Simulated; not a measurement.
# GeH3F (singlet): correlated methods under varied settings at distance Ge1–F2 = 6.004 Å, part 2 of 2

Gaussian basis; the settings change from run to run. The steps go on from the part before.

### 5 CCSD(T) on RHF/def2-SVP

in.yaml reads:

```yaml
crystal:
  periodic: [false, false, false]
  atoms:
    - {symbol: Ge, position_ang: [-1.191239, -0.008521, 0.005476]}
    - {symbol: F, position_ang: [4.812544, 0.034425, -0.022122]}
    - {symbol: H, position_ang: [-1.630665, 1.460344, 0.008416]}
    - {symbol: H, position_ang: [-1.609013, -0.748352, 1.281714]}
    - {symbol: H, position_ang: [-1.620743, -0.746759, -1.267787]}
basis:
  gaussian: {orbitals: def2-SVP}
magnetization: {spin_polarized: false}
correlation: {method: ccsd_t, electrons: valence}
accuracy: high
```

Started as:

```console
> dft run in.yaml --threads 1 --pin off --events-out ev --progress --plain --max-ram 2393MiB
```

The program printed:

```text
Functional definition: HF
  name "HF"
  cite "Fock, Z. Phys. 61, 126 (1930) doi:10.1007/BF01340294"
  parent pbe
  exchange = exact_x
  correlation = 0
1086 factors; integrals over basis functions are off by at most 1.9e-8 eV
mean field evaluation 1: about -59205.4109 eV, gradient 4.2e1 eV
mean field evaluation 2: about -59205.4208 eV, gradient 4.2e1 eV
mean field evaluation 4: about -59207.7133 eV, gradient 2.3e1 eV
mean field evaluation 8: about -59208.6767 eV, gradient 1.4e0 eV
mean field evaluation 16: about -59209.0427 eV, gradient 3.3e-2 eV
mean field evaluation 32: about -59208.6962 eV, gradient 1.8e0 eV
mean field evaluation 64: about -59209.0425 eV, gradient 1.0e-1 eV
mean field evaluation 96: about -59209.0282 eV, gradient 1.9e0 eV
mean field -59209.04274815 eV, -2175.8921876638 hartree, gradient 2.8e-8 eV, S^2 0.000000; 5 other end points of the search recorded, 0 dependent functions left out; unrestricted orbitals would lower it
mean field evaluation 128: about -59213.0030 eV, gradient 6.4e0 eV
unrestricted determinant -59214.36205735 eV, -2176.0876686714 hartree, S^2 1.0070
10 core orbitals not correlated: weight in the atoms' cores, before any rotation towards them, 1.000 or more for the frozen orbitals, at most 0.000 for the correlated occupied ones
reference -59209.04274815 eV, -2175.8921876638 hartree; 12, 12 occupied and 39, 39 virtual orbitals, 1086 factors
second order -14.18886639 eV of doubles, -0.00000000 eV of singles
cycle   1  -11.72995544 eV  change   -8.5e-1 eV  update   2.3e-1
cycle   2  -12.64229896 eV  change   -9.1e-1 eV  update   1.5e-1
cycle   3  -12.78394352 eV  change   -1.4e-1 eV  update   1.9e-1
cycle   4  -13.23629619 eV  change   -4.5e-1 eV  update   1.6e-1
cycle   5  -13.33117469 eV  change   -9.5e-2 eV  update   1.7e-1
cycle   6  -13.66408142 eV  change   -3.3e-1 eV  update   1.5e-1
cycle   7  -13.75413649 eV  change   -9.0e-2 eV  update   1.4e-1
cycle   8  -14.01531660 eV  change   -2.6e-1 eV  update   1.3e-1
cycle   9  -14.09256298 eV  change   -7.7e-2 eV  update   1.1e-1
cycle  10  -14.29244294 eV  change   -2.0e-1 eV  update   9.5e-2
cycle  11  -14.34860721 eV  change   -5.6e-2 eV  update   7.9e-2
cycle  12  -14.49501958 eV  change   -1.5e-1 eV  update   6.6e-2
cycle  13  -14.52934837 eV  change   -3.4e-2 eV  update   5.2e-2
cycle  14  -14.70806077 eV  change   -1.8e-1 eV  update   4.4e-2
cycle  15  -14.85808853 eV  change   -1.5e-1 eV  update   3.0e-2
cycle  16  -14.84753644 eV  change    1.1e-2 eV  update   6.2e-3
cycle  17  -14.85024779 eV  change   -2.7e-3 eV  update   1.0e-3
cycle  18  -14.85388308 eV  change   -3.6e-3 eV  update   1.5e-3
cycle  19  -14.85131212 eV  change    2.6e-3 eV  update   5.4e-4
cycle  20  -14.85294034 eV  change   -1.6e-3 eV  update   5.4e-4
cycle  21  -14.85241313 eV  change    5.3e-4 eV  update   3.1e-4
cycle  22  -14.85260078 eV  change   -1.9e-4 eV  update   1.1e-4
cycle  23  -14.85255872 eV  change    4.2e-5 eV  update   9.9e-6
cycle  24  -14.85256023 eV  change   -1.5e-6 eV  update   4.9e-6
cycle  25  -14.85256284 eV  change   -2.6e-6 eV  update   1.6e-6
cycle  26  -14.85256590 eV  change   -3.1e-6 eV  update   9.2e-7
cycle  27  -14.85256645 eV  change   -5.5e-7 eV  update   4.8e-7
cycle  28  -14.85256660 eV  change   -1.5e-7 eV  update   2.8e-7
cycle  29  -14.85256654 eV  change    6.4e-8 eV  update   1.2e-7
cycle  30  -14.85256644 eV  change    1.0e-7 eV  update   6.8e-8
cycle  31  -14.85256641 eV  change    2.3e-8 eV  update   3.5e-8
cycle  32  -14.85256646 eV  change   -4.2e-8 eV  update   2.0e-8
cycle  33  -14.85256646 eV  change   -4.7e-9 eV  update   8.7e-9
cycle  34  -14.85256647 eV  change   -1.1e-8 eV  update   4.7e-9
cycle  35  -14.85256647 eV  change   -1.6e-9 eV  update   1.8e-9
cycle  36  -14.85256647 eV  change   8.1e-10 eV  update  8.6e-10
cycle  37  -14.85256647 eV  change    1.2e-9 eV  update  5.1e-10
cycle  38  -14.85256647 eV  change   5.6e-10 eV  update  3.1e-10
cycle  39  -14.85256647 eV  change   2.2e-10 eV  update  1.5e-10
perturbative correction -12.70864731 eV, -0.4670341744 hartree
WARN: the results are in doubt because among natural orbitals full CI differs from the method by +0.845 eV
Total energy: -59236.60396193 eV, -2176.9050435886 hartree
In doubt: among natural orbitals full CI differs from the method by +0.845 eV
```

Run time: 4.7 s. Hardware: 1 thread of Intel Xeon 6975P-C, shared host.

From the report: correlation -27.5612 eV; T1 0.174; largest double amplitude 1.45. Mind the lines of doubt at the end of the log.

### 6 BCCD(T) on RHF/def2-SVP

in.yaml: that of step 5 with these lines changed.

```diff
@@ -11,3 +11,2 @@
 magnetization: {spin_polarized: false}
-correlation: {method: ccsd_t, electrons: valence}
-accuracy: high
+correlation: {method: bccd_t, electrons: valence, diis_vectors: 2}
```

Launched as before.

The program printed:

```text
Functional definition: HF
  name "HF"
  cite "Fock, Z. Phys. 61, 126 (1930) doi:10.1007/BF01340294"
  parent pbe
  exchange = exact_x
  correlation = 0
595 factors; integrals over basis functions are off by at most 1.4e-3 eV
mean field evaluation 1: about -59205.4196 eV, gradient 4.2e1 eV
mean field evaluation 2: about -59205.4238 eV, gradient 4.2e1 eV
mean field evaluation 4: about -59207.7134 eV, gradient 2.3e1 eV
mean field evaluation 8: about -59208.6740 eV, gradient 1.4e0 eV
mean field evaluation 16: about -59209.0426 eV, gradient 3.8e-2 eV
mean field evaluation 32: about -59208.7799 eV, gradient 2.1e0 eV
mean field evaluation 64: about -59204.0166 eV, gradient 4.0e1 eV
mean field evaluation 96: about -59209.0379 eV, gradient 3.9e-2 eV
mean field -59209.04266414 eV, -2175.8921845766 hartree, gradient 2.8e-6 eV, S^2 0.000000; 5 other end points of the search recorded, 0 dependent functions left out; unrestricted orbitals would lower it
mean field evaluation 128: about -59214.3619 eV, gradient 7.1e-2 eV
unrestricted determinant -59214.36196522 eV, -2176.0876652858 hartree, S^2 1.0070
10 core orbitals not correlated: weight in the atoms' cores, before any rotation towards them, 1.000 or more for the frozen orbitals, at most 0.000 for the correlated occupied ones
reference -59209.04266414 eV, -2175.8921845766 hartree; 12, 12 occupied and 39, 39 virtual orbitals, 595 factors
second order -14.18879053 eV of doubles, -0.00000000 eV of singles
cycle   1  -11.88031385 eV  change    -1.0e0 eV  update   2.3e-1
cycle   2  -13.12567003 eV  change    -1.2e0 eV  update   1.3e-1
cycle   3  -13.21658148 eV  change   -9.1e-2 eV  update   1.8e-1
cycle   4  -13.91317854 eV  change   -7.0e-1 eV  update   1.1e-1
cycle   5  -13.96607325 eV  change   -5.3e-2 eV  update   1.4e-1
cycle   6  -14.32573512 eV  change   -3.6e-1 eV  update   9.5e-2
cycle   7  -14.43181862 eV  change   -1.1e-1 eV  update   1.1e-1
cycle   8  -14.55600009 eV  change   -1.2e-1 eV  update   8.0e-2
cycle   9  -14.68904844 eV  change   -1.3e-1 eV  update   8.8e-2
cycle  10  -14.68526172 eV  change    3.8e-3 eV  update   6.8e-2
cycle  11  -14.81829619 eV  change   -1.3e-1 eV  update   7.1e-2
cycle  12  -14.75905124 eV  change    5.9e-2 eV  update   5.8e-2
cycle  13  -14.87925891 eV  change   -1.2e-1 eV  update   5.8e-2
cycle  14  -14.85646758 eV  change    2.3e-2 eV  update   5.0e-2
cycle  15  -14.90520172 eV  change   -4.9e-2 eV  update   3.9e-3
cycle  16  -14.89231292 eV  change    1.3e-2 eV  update   2.1e-3
cycle  17  -14.89991505 eV  change   -7.6e-3 eV  update   8.8e-4
cycle  18  -14.89815391 eV  change    1.8e-3 eV  update   4.8e-4
cycle  19  -14.89868947 eV  change   -5.4e-4 eV  update   1.8e-4
cycle  20  -14.89885020 eV  change   -1.6e-4 eV  update   1.0e-4
cycle  21  -14.89900832 eV  change   -1.6e-4 eV  update   7.8e-5
cycle  22  -14.89905558 eV  change   -4.7e-5 eV  update   4.3e-5
cycle  23  -14.89897410 eV  change    8.1e-5 eV  update   3.2e-5
cycle  24  -14.89896554 eV  change    8.6e-6 eV  update   1.7e-5
cycle  25  -14.89894162 eV  change    2.4e-5 eV  update   1.1e-5
cycle  26  -14.89893185 eV  change    9.8e-6 eV  update   8.7e-6
cycle  27  -14.89893340 eV  change   -1.6e-6 eV  update   4.4e-6
perturbative correction -1.65285944 eV, -0.0607414641 hartree
WARN: these amplitudes may be one of several solutions (largest doubles amplitude 0.79, level shift 8.09 eV)
Total energy: -59225.59445698 eV, -2176.5004517442 hartree
```

Wall time 3.2 s (1 thread of Intel Xeon 6975P-C, shared host).

From the report: correlation -16.5518 eV; largest double amplitude 0.79. The report flags that the cluster equations may have other roots.

### 7 CCSD(T) on UHF/cc-pVDZ

in.yaml: that of step 6 with these lines changed.

```diff
@@ -9,4 +9,6 @@
 basis:
-  gaussian: {orbitals: def2-SVP}
-magnetization: {spin_polarized: false}
-correlation: {method: bccd_t, electrons: valence, diis_vectors: 2}
+  gaussian: {orbitals: cc-pVDZ}
+magnetization: {spin_polarized: true, initial_magnetization: 0}
+hamiltonian: {pseudopotentials: {relativity: none}}
+correlation: {method: ccsd_t, electrons: valence}
+scf: {lower_state_search: light}
```

The command is unchanged.

The program printed:

```text
Functional definition: HF
  name "HF"
  cite "Fock, Z. Phys. 61, 126 (1930) doi:10.1007/BF01340294"
  parent pbe
  exchange = exact_x
  correlation = 0
582 factors; integrals over basis functions are off by at most 1.0e-3 eV
mean field evaluation 1: about -59214.1010 eV, gradient 3.0e1 eV
mean field evaluation 2: about -59214.1010 eV, gradient 3.0e1 eV
mean field evaluation 4: about -59216.3519 eV, gradient 1.6e1 eV
mean field evaluation 8: about -59195.5019 eV, gradient 5.3e1 eV
mean field evaluation 16: about -59220.3383 eV, gradient 6.9e0 eV
mean field evaluation 32: about -59223.1172 eV, gradient 2.3e-8 eV
mean field evaluation 64: about -59217.3889 eV, gradient 6.8e0 eV
mean field evaluation 96: about -59223.1168 eV, gradient 2.5e-2 eV
mean field evaluation 128: about -59223.1170 eV, gradient 2.5e-3 eV
mean field evaluation 160: about -59223.1170 eV, gradient 6.1e-2 eV
mean field evaluation 192: about -59218.3330 eV, gradient 5.2e0 eV
mean field evaluation 224: about -59222.7000 eV, gradient 7.7e0 eV
mean field evaluation 256: about -59223.1172 eV, gradient 1.2e-3 eV
mean field evaluation 288: about -59223.1171 eV, gradient 4.9e-2 eV
mean field evaluation 320: about -59217.4352 eV, gradient 1.8e-2 eV
mean field evaluation 352: about -59216.8890 eV, gradient 2.9e-1 eV
mean field evaluation 384: about -59216.8956 eV, gradient 1.7e-1 eV
mean field evaluation 416: about -59217.4271 eV, gradient 9.1e-3 eV
mean field evaluation 448: about -59217.4268 eV, gradient 9.4e-3 eV
mean field evaluation 480: about -59216.8845 eV, gradient 3.4e-1 eV
mean field evaluation 512: about -59216.8135 eV, gradient 2.2e0 eV
mean field evaluation 544: about -59216.8601 eV, gradient 2.2e-3 eV
mean field evaluation 576: about -59213.8878 eV, gradient 4.3e-1 eV
mean field evaluation 608: about -59213.8912 eV, gradient 8.4e-3 eV
mean field evaluation 640: about -59213.8913 eV, gradient 2.7e-3 eV
mean field evaluation 672: about -59213.8697 eV, gradient 1.4e0 eV
mean field evaluation 704: about -59223.1172 eV, gradient 3.3e-4 eV
mean field evaluation 736: about -59223.1172 eV, gradient 8.2e-4 eV
mean field -59223.11718968 eV, -2176.4094138500 hartree, gradient 8.5e-11 eV, S^2 1.006513; 13 other end points of the search recorded, 0 dependent functions left out
determinant -59223.11718968 eV, -2176.4094138500 hartree, with singles and doubles -59230.92091792 eV, -2176.6961955732 hartree
determinant -59223.11675888 eV, -2176.4093980186 hartree, with singles and doubles -59230.92036998 eV, -2176.6961754370 hartree
determinant -59223.11718968 eV, -2176.4094138500 hartree, with singles and doubles -59230.92102330 eV, -2176.6961994462 hartree
determinant -59223.11675888 eV, -2176.4093980186 hartree, with singles and doubles -59230.92048349 eV, -2176.6961796083 hartree
10 core orbitals not correlated: weight in the atoms' cores, before any rotation towards them, 1.000 or more for the frozen orbitals, at most 0.000 for the correlated occupied ones
reference -59223.11718968 eV, -2176.4094138500 hartree; 12, 12 occupied and 34, 34 virtual orbitals, 582 factors
second order -6.82487345 eV of doubles, -0.00000000 eV of singles
cycle   1  -7.80384073 eV  change   -7.1e-6 eV  update   1.6e-6
perturbative correction -0.10972267 eV, -0.0040322339 hartree
Total energy: -59231.03075308 eV, -2176.7002319410 hartree
```

Wall time 15 s (1 thread of Intel Xeon 6975P-C, shared host).

From the report: ⟨S²⟩ of the determinant 1.007 (pure singlet: 0.00); correlation -7.9136 eV; T1 0.007; largest double amplitude 0.05. The determinant is far from a pure spin state, so its energy mixes those of several spin states (harmless only where they are near-degenerate, as at dissociation).

### 8 The runs in one table

 † marks a result that the program doubts.

```
                        level         correlated  functions  energy (eV)    time
MRCISD+Q(relaxed)(2,2)/STO-3G  outside noble gas         26  -58544.6728  0.75 s
           MP2 on UHF/cc-pVDZ            valence         56  -59229.9421   4.9 s
        CCSD on RHF/cc-pVDZ †  outside noble gas         56  -59229.3611   2.5 s
    CCSD(T) on RHF/def2-SVP †            valence         61  -59236.6040   4.7 s
    BCCD(T) on RHF/def2-SVP †            valence         61  -59225.5945   3.2 s
       CCSD(T) on UHF/cc-pVDZ            valence         56  -59231.0308    15 s
```

### 9 What came out

This closing draws on all 2 parts.

| quantity | value |
| --- | --- |
| runs | 6 |
| quickest | MRCISD+Q(relaxed)(2,2)/STO-3G, 0.75 s |
| slowest | CCSD(T) on UHF/cc-pVDZ, 15 s |

In words: Total energies in different bases, with other cores or another treatment of relativity can't be set against each other. CCSD(T) on UHF/cc-pVDZ took 20 times as long as MRCISD+Q(relaxed)(2,2)/STO-3G; the jobs differ in more than the method.
